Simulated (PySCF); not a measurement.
# SiSn (triplet) at other levels of theory

What do other methods print for SiSn (triplet)?

Program: PySCF 2.14.0. Level of theory: method and basis as typed in the scripts. These are calculated values, not measurements.

5 further runs of the same task are left out: 5 that didn't finish.

## Step 1: The starting structure

SiSn (triplet): 2 atoms, charge 0, spin multiplicity 3.

Bond lengths: Si1–Sn2 2.342 Å.

## Step 2: The base run

input.py reads:

```python
from pyscf import gto, scf, tdscf

mol = gto.M(
    atom='Si 0 0 0; Sn 0 0 2.342',
    basis='x2c-svpall',
    charge=0,
    spin=2,
    verbose=4,
)
mf = scf.UHF(mol)
mf = mf.sfx2c1e()
mf = mf.newton()
mf.kernel()
td = tdscf.TDHF(mf)
td.nstates = 4
td.kernel()
td.analyze()
mf.dip_moment()
print('orbital energies (hartree):', [e[max(0, n-3):n+3].round(4) for e, n in zip(mf.mo_energy, mol.nelec)])
```

Run with:

```
$ python input.py
```

Output:

```text
PySCF version 2.14.0

[INPUT] verbose = 4
[INPUT] num. atoms = 2
[INPUT] num. electrons = 64
[INPUT] charge = 0
[INPUT] spin (= nelec alpha-beta = 2S) = 2
[INPUT] symmetry False subgroup None
[INPUT] Mole.unit = angstrom
[INPUT] Symbol           X                Y                Z      unit          X                Y                Z       unit  Magmom
[INPUT]  1 Si     0.000000000000   0.000000000000   0.000000000000 AA    0.000000000000   0.000000000000   0.000000000000 Bohr   0.0
[INPUT]  2 Sn     0.000000000000   0.000000000000   2.342000000000 AA    0.000000000000   0.000000000000   4.425738583731 Bohr   0.0

nuclear repulsion = 158.165690710504
number of shells = 6
number of NR pGTOs = 141
number of NR cGTOs = 54
basis = x2c-svpall
ecp = {}

******** <class 'pyscf.soscf.newton_ah.SecondOrdersfX2C1eUHF'> ********
method = SecondOrdersfX2C1eUHF
initial guess = minao
damping factor = 0
level_shift factor = 0
DIIS = <class 'pyscf.scf.diis.CDIIS'>
diis_start_cycle = 1
diis_space = 8
diis_damp = 0
SCF conv_tol = 1e-09
SCF conv_tol_grad = None
SCF max_cycles = 50
direct_scf = True
direct_scf_tol = 1e-13
number electrons alpha = 33  beta = 31

******** <class 'pyscf.x2c.sfx2c1e.SpinFreeX2CHelper'> ********
approx = 1e
xuncontract = 1
******** <class 'pyscf.x2c.sfx2c1e.sfX2C1eUHF'> Newton solver flags ********
SCF tol = 1e-09
conv_tol_grad = None
max. SCF cycles = 50
direct_scf = True
direct_scf_tol = 1e-13
max_cycle_inner = 12
max_stepsize = 0.05
ah_start_tol = 1e+09
ah_level_shift = 0
ah_conv_tol = 1e-12
ah_lindep = 1e-14
ah_start_cycle = 1
ah_max_cycle = 40
ah_grad_trust_region = 2.5
kf_interval = 4
kf_trust_region = 5
canonicalization = True
Set conv_tol_grad to 3.16228e-05
[... the frontier-level lines of each cycle are left out ...]

Initial guess E= -6462.56735417173  |g|= 0.0999614
macro= 0  E= -6462.59042807379  delta_E= -0.0230739  |g|= 0.0488787  4 KF 24 JK
macro= 1  E= -6462.59149321589  delta_E= -0.00106514  |g|= 7.35258e-05  4 KF 17 JK
macro= 2  E= -6462.59149321589  delta_E= -1.81899e-12  |g|= 7.2599e-06  1 KF 2 JK
Canonicalize SCF orbitals
macro X = 3  E=-6462.59149321589  |g|= 7.2599e-06  total 10 KF 47 JK
converged SCF energy = -6462.59149321589  <S^2> = 2.530347  2S+1 = 3.3348745

******** <class 'pyscf.tdscf.uhf.TDHF'> for <class 'pyscf.x2c.sfx2c1e.sfX2C1eUHF'> ********
nstates = 4
deg_eia_thresh = 1.000e-03
wfnsym = None
conv_tol = 1e-05
eigh lindep = 1e-12
eigh level_shift = 0
eigh max_cycle = 100

Excitation energies (eV)
[0.62626301 2.2421115  2.31166709 2.3889113 ]

** Excitation energies and oscillator strengths **
Excited State   1:      0.62626 eV   1979.75 nm  f=0.0022
      31a ->   35a     -0.11825
      31b ->   33b     -1.00717
      31b ->   42b     -0.10502
Excited State   2:      2.24211 eV    552.98 nm  f=0.0000
      32a ->   34a     -0.79551
      33a ->   35a     -0.15463
      30b ->   33b      0.57533
      31b ->   34b     -0.25679
Excited State   3:      2.31167 eV    536.34 nm  f=0.0000
      32a ->   35a      0.10866
      33a ->   34a      0.99360
Excited State   4:      2.38891 eV    519.00 nm  f=0.0012
      31a ->   34a     -0.90498
      30b ->   32b     -0.41707

** Transition electric dipole moments (AU) **
state          X           Y           Z        Dip. S.      Osc.
  1        -0.3345     -0.1803     -0.0000      0.1444      0.0022
  2         0.0000     -0.0000      0.0180      0.0003      0.0000
  3        -0.0000      0.0000     -0.0000      0.0000      0.0000
  4        -0.0688      0.1277      0.0000      0.0211      0.0012

** Transition velocity dipole moments (imaginary part, AU) **
state          X           Y           Z        Dip. S.      Osc.
  1        -0.0040     -0.0022     -0.0000      0.0000      0.0006
  2         0.0000     -0.0000      0.0113      0.0001      0.0010
  3         0.0000     -0.0000     -0.0000      0.0000      0.0000
  4        -0.0099      0.0184      0.0000      0.0004      0.0033

** Transition magnetic dipole moments (imaginary part, AU) **
state          X           Y           Z
  1         0.1491     -0.2767      0.0000
  2         0.0000      0.0000     -0.0000
  3         0.0000     -0.0000     -0.0000
  4         0.6149      0.3314     -0.0000
Dipole moment(X, Y, Z, Debye):  0.00000,  0.00000,  0.72981
orbital energies (hartree): [array([-0.3213, -0.3078, -0.297 ,  0.0134,  0.0474,  0.1587]), array([-0.6079, -0.3884, -0.2653, -0.0146, -0.01  ,  0.0827])]
```

Run time: 20 s. Hardware: 1 thread, shared host.

It gives: E(SCF) = -6462.591493 Eh, 3 macro-iterations, ⟨S²⟩ = 2.530, μ = 0.73 D, excitations 0.63, 2.24, 2.31, 2.39 eV.

⟨S²⟩ = 2.53 against 2.00 for a pure state: the determinant is spin-contaminated. The bond length is a typed value, not an optimised one. The triplet is typed in the script; nothing here shows that it is the ground state.

Spectrum from the printed roots.

```csv
excitation energy (eV),relative intensity
0.63,100
2.39,55
```

## Step 3: 0.5*hf+0.5*b88,lyp (UKS)

Edit 1 changes functional: none (Hartree–Fock) → 0.5*hf+0.5*b88,lyp; SCF type: UHF → UKS; step after the SCF: tddft → analyze.

input.py reads:

```python
from pyscf import gto, dft

mol = gto.M(
    atom='Si 0 0 0; Sn 0 0 2.342',
    basis='x2c-svpall',
    charge=0,
    spin=2,
    verbose=4,
)
mf = dft.UKS(mol, xc='0.5*hf+0.5*b88,lyp')
mf = mf.sfx2c1e()
mf = mf.newton()
mf.kernel()
mf.analyze()
print('orbital energies (hartree):', [e[max(0, n-3):n+3].round(4) for e, n in zip(mf.mo_energy, mol.nelec)])
```

Run with:

```
$ python input.py
```

Output:

```text
PySCF version 2.14.0

[INPUT] verbose = 4
[INPUT] num. atoms = 2
[INPUT] num. electrons = 64
[INPUT] charge = 0
[INPUT] spin (= nelec alpha-beta = 2S) = 2
[INPUT] symmetry False subgroup None
[INPUT] Mole.unit = angstrom
[INPUT] Symbol           X                Y                Z      unit          X                Y                Z       unit  Magmom
[INPUT]  1 Si     0.000000000000   0.000000000000   0.000000000000 AA    0.000000000000   0.000000000000   0.000000000000 Bohr   0.0
[INPUT]  2 Sn     0.000000000000   0.000000000000   2.342000000000 AA    0.000000000000   0.000000000000   4.425738583731 Bohr   0.0

nuclear repulsion = 158.165690710504
number of shells = 6
number of NR pGTOs = 141
number of NR cGTOs = 54
basis = x2c-svpall
ecp = {}

******** <class 'pyscf.soscf.newton_ah.SecondOrdersfX2C1eUKS'> ********
method = SecondOrdersfX2C1eUKS
initial guess = minao
damping factor = 0
level_shift factor = 0
DIIS = <class 'pyscf.scf.diis.CDIIS'>
diis_start_cycle = 1
diis_space = 8
diis_damp = 0
SCF conv_tol = 1e-09
SCF conv_tol_grad = None
SCF max_cycles = 50
direct_scf = True
direct_scf_tol = 1e-13
number electrons alpha = 33  beta = 31
XC library pyscf.dft.libxc version 7.0.0
    S. Lehtola, C. Steigemann, M. J.T. Oliveira, and M. A.L. Marques.,  SoftwareX 7, 1–5 (2018)
XC functionals = 0.5*hf+0.5*b88,lyp
    A. D. Becke.,  Phys. Rev. A 38, 3098 (1988)
    C. Lee, W. Yang, and R. G. Parr.,  Phys. Rev. B 37, 785 (1988)
    B. Miehlich, A. Savin, H. Stoll, and H. Preuss.,  Chem. Phys. Lett. 157, 200 (1989)
radial grids:
    Treutler-Ahlrichs [JCP 102, 346 (1995); DOI:10.1063/1.469408] (M4) radial grids

becke partition: Becke, JCP 88, 2547 (1988); DOI:10.1063/1.454033
pruning grids: <function nwchem_prune>
grids dens level: 3
symmetrized grids: False
atomic radii adjust function: <function treutler_atomic_radii_adjust>
small_rho_cutoff = 0

******** <class 'pyscf.x2c.sfx2c1e.SpinFreeX2CHelper'> ********
approx = 1e
xuncontract = 1
******** <class 'pyscf.x2c.sfx2c1e.sfX2C1eUKS'> Newton solver flags ********
SCF tol = 1e-09
conv_tol_grad = None
max. SCF cycles = 50
direct_scf = True
direct_scf_tol = 1e-13
max_cycle_inner = 12
max_stepsize = 0.05
ah_start_tol = 1e+09
ah_level_shift = 0
ah_conv_tol = 1e-12
ah_lindep = 1e-14
ah_start_cycle = 1
ah_max_cycle = 40
ah_grad_trust_region = 2.5
kf_interval = 4
kf_trust_region = 5
canonicalization = True
Set conv_tol_grad to 3.16228e-05
tot grids = 41144
[... the frontier-level lines of each cycle are left out ...]

Initial guess E= -6465.86618203769  |g|= 0.0824482
macro= 0  E= -6465.87524624133  delta_E= -0.0090642  |g|= 0.00207189  4 KF 16 JK
macro= 1  E= -6465.87526236064  delta_E= -1.61193e-05  |g|= 0.000148027  2 KF 11 JK
macro= 2  E= -6465.87526236064  delta_E= -5.45697e-12  |g|= 8.12139e-06  1 KF 2 JK
Canonicalize SCF orbitals
macro X = 3  E=-6465.87526236064  |g|= 8.12139e-06  total 8 KF 33 JK
converged SCF energy = -6465.87526236064  <S^2> = 2.0144008  2S+1 = 3.0095852
**** SCF Summaries ****
Total Energy =                       -6465.875262360642409
Nuclear Repulsion Energy =             158.165690710503839
One-electron Energy =                -9207.550440722943677
Two-electron Energy =                 2583.509487651798281
Two-electron Coulomb Energy =         2771.124954216103106
DFT Exchange-Correlation Energy =     -187.615466564304853
**** MO energy ****
                             alpha | beta                alpha | beta
MO #1   energy= -1071.41331532644  | -1071.41246327636  occ= 1 | 1
MO #2   energy= -163.453594503379  | -163.453212503482  occ= 1 | 1
MO #3   energy= -146.747323250818  | -146.746336576969  occ= 1 | 1
MO #4   energy= -146.746995287511  | -146.746167587411  occ= 1 | 1
MO #5   energy= -146.746256790606  | -146.745577325689  occ= 1 | 1
MO #6   energy= -67.3000469730214  | -67.2951861376838  occ= 1 | 1
MO #7   energy= -32.289556770583   | -32.2886032747644  occ= 1 | 1
MO #8   energy= -26.7430355217377  | -26.7414374701285  occ= 1 | 1
MO #9   energy= -26.7415265425403  | -26.7399201530092  occ= 1 | 1
MO #10  energy= -26.7400013811135  | -26.7392289371924  occ= 1 | 1
MO #11  energy= -18.1583086318034  | -18.1574902148502  occ= 1 | 1
MO #12  energy= -18.1580381765453  | -18.1570090140501  occ= 1 | 1
MO #13  energy= -18.1573942942462  | -18.1568544722703  occ= 1 | 1
MO #14  energy= -18.1560055590444  | -18.1554003261612  occ= 1 | 1
MO #15  energy= -18.155976573182   | -18.1553711810152  occ= 1 | 1
MO #16  energy= -5.65229188051158  | -5.64694909963212  occ= 1 | 1
MO #17  energy= -5.41996301421189  | -5.41715891896042  occ= 1 | 1
MO #18  energy= -3.89402077176132  | -3.88365148075103  occ= 1 | 1
MO #19  energy= -3.8932673820229   | -3.88343473342937  occ= 1 | 1
MO #20  energy= -3.88740452898448  | -3.88169355784366  occ= 1 | 1
MO #21  energy= -3.69681559862115  | -3.69301715907735  occ= 1 | 1
MO #22  energy= -3.6957102894718   | -3.69012731789334  occ= 1 | 1
MO #23  energy= -3.68840839283578  | -3.68843799835166  occ= 1 | 1
MO #24  energy= -1.15313705164079  | -1.1473778114461   occ= 1 | 1
MO #25  energy= -1.1501445280275   | -1.14453202468987  occ= 1 | 1
MO #26  energy= -1.14317030396657  | -1.14134269967162  occ= 1 | 1
MO #27  energy= -1.14214404881731  | -1.13964348909866  occ= 1 | 1
MO #28  energy= -1.14148543584039  | -1.13937086111844  occ= 1 | 1
MO #29  energy= -0.599610301428857 | -0.541036727244656 occ= 1 | 1
MO #30  energy= -0.427965392431781 | -0.370496653307758 occ= 1 | 1
MO #31  energy= -0.267343548103757 | -0.217355705893141 occ= 1 | 1
MO #32  energy= -0.252058051100886 | -0.104843663670722 occ= 1 | 0
MO #33  energy= -0.229586970122988 | -0.10001875897835  occ= 1 | 0
MO #34  energy= -0.0505931180483355 | -0.0214472572233978 occ= 0 | 0
MO #35  energy= -0.0329563991415307 | -0.00272871581476324 occ= 0 | 0
MO #36  energy= 0.0845235283412487 | 0.114057807675051  occ= 0 | 0
MO #37  energy= 0.142928416971665  | 0.155511627832239  occ= 0 | 0
MO #38  energy= 0.252949005714533  | 0.270109616317138  occ= 0 | 0
MO #39  energy= 0.291936123787115  | 0.32454637878557   occ= 0 | 0
MO #40  energy= 0.296363105688678  | 0.327559107406736  occ= 0 | 0
MO #41  energy= 0.308171014911688  | 0.333055035152677  occ= 0 | 0
MO #42  energy= 0.329896125454179  | 0.344831391215519  occ= 0 | 0
MO #43  energy= 0.330559604762288  | 0.344885443891612  occ= 0 | 0
MO #44  energy= 0.38152172113237   | 0.400378836011214  occ= 0 | 0
MO #45  energy= 0.396450648904589  | 0.402879974581679  occ= 0 | 0
MO #46  energy= 0.473125358998309  | 0.496202227223532  occ= 0 | 0
MO #47  energy= 0.477927877253268  | 0.497868638427854  occ= 0 | 0
MO #48  energy= 0.489152817707117  | 0.500576358003579  occ= 0 | 0
MO #49  energy= 0.537900449731593  | 0.56527192094834   occ= 0 | 0
MO #50  energy= 0.538114461585744  | 0.565542552986248  occ= 0 | 0
MO #51  energy= 0.633716458974032  | 0.659831575023498  occ= 0 | 0
MO #52  energy= 0.663638036066235  | 0.701342402921515  occ= 0 | 0
MO #53  energy= 0.680284286581736  | 0.70353496576281   occ= 0 | 0
MO #54  energy= 0.903204770881111  | 0.928268300799187  occ= 0 | 0

To work with the spin densities directly, `use mulliken_meta_spin()` only printing them here.

 ** Mulliken spin pop alpha/beta on meta-lowdin orthogonal AOs **
 ** Mulliken Spin Density (per AO)  **
spin_pop of  0 Si 1s        0.00000
spin_pop of  0 Si 2s        0.00000
spin_pop of  0 Si 3s        0.03984
spin_pop of  0 Si 4s        0.00437
spin_pop of  0 Si 2px       0.00001
spin_pop of  0 Si 2py       0.00001
spin_pop of  0 Si 2pz       0.00002
spin_pop of  0 Si 3px       0.18821
spin_pop of  0 Si 3py       0.44168
spin_pop of  0 Si 3pz       0.52776
spin_pop of  0 Si 4px       0.00002
spin_pop of  0 Si 4py       0.00004
spin_pop of  0 Si 4pz       0.00100
spin_pop of  0 Si 3dxy      0.00010
spin_pop of  0 Si 3dyz      0.00281
spin_pop of  0 Si 3dz^2     0.00399
spin_pop of  0 Si 3dxz      0.00055
spin_pop of  0 Si 3dx2-y2    0.00005
spin_pop of  1 Sn 1s        0.00000
spin_pop of  1 Sn 2s        0.00000
spin_pop of  1 Sn 3s       -0.00000
spin_pop of  1 Sn 4s        0.00000
spin_pop of  1 Sn 5s        0.02092
spin_pop of  1 Sn 6s        0.00380
spin_pop of  1 Sn 2px       0.00000
spin_pop of  1 Sn 2py       0.00000
spin_pop of  1 Sn 2pz       0.00000
spin_pop of  1 Sn 3px       0.00000
spin_pop of  1 Sn 3py       0.00000
spin_pop of  1 Sn 3pz       0.00000
spin_pop of  1 Sn 4px       0.00000
spin_pop of  1 Sn 4py       0.00000
spin_pop of  1 Sn 4pz       0.00001
spin_pop of  1 Sn 5px       0.03164
spin_pop of  1 Sn 5py       0.32854
spin_pop of  1 Sn 5pz       0.38770
spin_pop of  1 Sn 6px       0.00056
spin_pop of  1 Sn 6py       0.00126
spin_pop of  1 Sn 6pz       0.00821
spin_pop of  1 Sn 3dxy     -0.00000
spin_pop of  1 Sn 3dyz      0.00000
spin_pop of  1 Sn 3dz^2    -0.00000
spin_pop of  1 Sn 3dxz      0.00000
spin_pop of  1 Sn 3dx2-y2   -0.00000
spin_pop of  1 Sn 4dxy     -0.00003
spin_pop of  1 Sn 4dyz     -0.00012
spin_pop of  1 Sn 4dz^2    -0.00006
spin_pop of  1 Sn 4dxz     -0.00010
spin_pop of  1 Sn 4dx2-y2   -0.00003
spin_pop of  1 Sn 5dxy      0.00014
spin_pop of  1 Sn 5dyz      0.00378
spin_pop of  1 Sn 5dz^2     0.00213
spin_pop of  1 Sn 5dxz      0.00111
spin_pop of  1 Sn 5dx2-y2    0.00008
 ** Mulliken Spin Density (per atom)  **
spin density of  0 Si =      1.21047
spin density of  1 Sn =      0.78953
 ** Mulliken pop alpha/beta on meta-lowdin orthogonal AOs **
 ** Mulliken pop       alpha | beta **
pop of  0 Si 1s        1.00000 | 1.00000
pop of  0 Si 2s        0.99996 | 0.99996
pop of  0 Si 3s        0.86563 | 0.82578
pop of  0 Si 4s        0.00571 | 0.00134
pop of  0 Si 2px       0.99998 | 0.99997
pop of  0 Si 2py       0.99998 | 0.99996
pop of  0 Si 2pz       0.99997 | 0.99995
pop of  0 Si 3px       0.54155 | 0.35334
pop of  0 Si 3py       0.54256 | 0.10088
pop of  0 Si 3pz       0.64990 | 0.12214
pop of  0 Si 4px       0.00013 | 0.00011
pop of  0 Si 4py       0.00009 | 0.00005
pop of  0 Si 4pz       0.00188 | 0.00088
pop of  0 Si 3dxy      0.00016 | 0.00006
pop of  0 Si 3dyz      0.00359 | 0.00078
pop of  0 Si 3dz^2     0.00520 | 0.00121
pop of  0 Si 3dxz      0.00317 | 0.00262
pop of  0 Si 3dx2-y2    0.00007 | 0.00003
pop of  1 Sn 1s        1.00000 | 1.00000
pop of  1 Sn 2s        1.00000 | 1.00000
pop of  1 Sn 3s        1.00000 | 1.00000
pop of  1 Sn 4s        1.00000 | 1.00000
pop of  1 Sn 5s        0.89013 | 0.86921
pop of  1 Sn 6s        0.00597 | 0.00217
pop of  1 Sn 2px       1.00000 | 1.00000
pop of  1 Sn 2py       1.00000 | 1.00000
pop of  1 Sn 2pz       1.00000 | 1.00000
pop of  1 Sn 3px       1.00000 | 1.00000
pop of  1 Sn 3py       1.00000 | 1.00000
pop of  1 Sn 3pz       0.99999 | 0.99999
pop of  1 Sn 4px       1.00000 | 0.99999
pop of  1 Sn 4py       1.00000 | 1.00000
pop of  1 Sn 4pz       0.99997 | 0.99996
pop of  1 Sn 5px       0.45017 | 0.41853
pop of  1 Sn 5py       0.44797 | 0.11943
pop of  1 Sn 5pz       0.56296 | 0.17527
pop of  1 Sn 6px       0.00125 | 0.00069
pop of  1 Sn 6py       0.00146 | 0.00020
pop of  1 Sn 6pz       0.00986 | 0.00166
pop of  1 Sn 3dxy      1.00000 | 1.00000
pop of  1 Sn 3dyz      1.00000 | 1.00000
pop of  1 Sn 3dz^2     0.99999 | 0.99999
pop of  1 Sn 3dxz      1.00000 | 1.00000
pop of  1 Sn 3dx2-y2    1.00000 | 1.00000
pop of  1 Sn 4dxy      0.99994 | 0.99997
pop of  1 Sn 4dyz      0.99975 | 0.99986
pop of  1 Sn 4dz^2     0.99945 | 0.99950
pop of  1 Sn 4dxz      0.99977 | 0.99987
pop of  1 Sn 4dx2-y2    0.99994 | 0.99997
pop of  1 Sn 5dxy      0.00023 | 0.00008
pop of  1 Sn 5dyz      0.00461 | 0.00084
pop of  1 Sn 5dz^2     0.00297 | 0.00084
pop of  1 Sn 5dxz      0.00398 | 0.00288
pop of  1 Sn 5dx2-y2    0.00013 | 0.00005
In total            33.00000 | 31.00000
 ** Mulliken atomic charges   ( Nelec_alpha | Nelec_beta ) **
charge of  0Si =     -0.02858  (     7.61952      6.40905 )
charge of  1Sn =      0.02858  (    25.38048     24.59095 )
Dipole moment(X, Y, Z, Debye):  0.00000,  0.00000,  0.81190
orbital energies (hartree): [array([-0.2673, -0.2521, -0.2296, -0.0506, -0.033 ,  0.0845]), array([-0.541 , -0.3705, -0.2174, -0.1048, -0.1   , -0.0214])]
```

Run time: 7.9 s. Hardware: 1 thread, shared host.

Result: E(SCF) = -6465.875262 Eh, 3 macro-iterations, ⟨S²⟩ = 2.014, μ = 0.81 D.

[end of part 1 of 3]
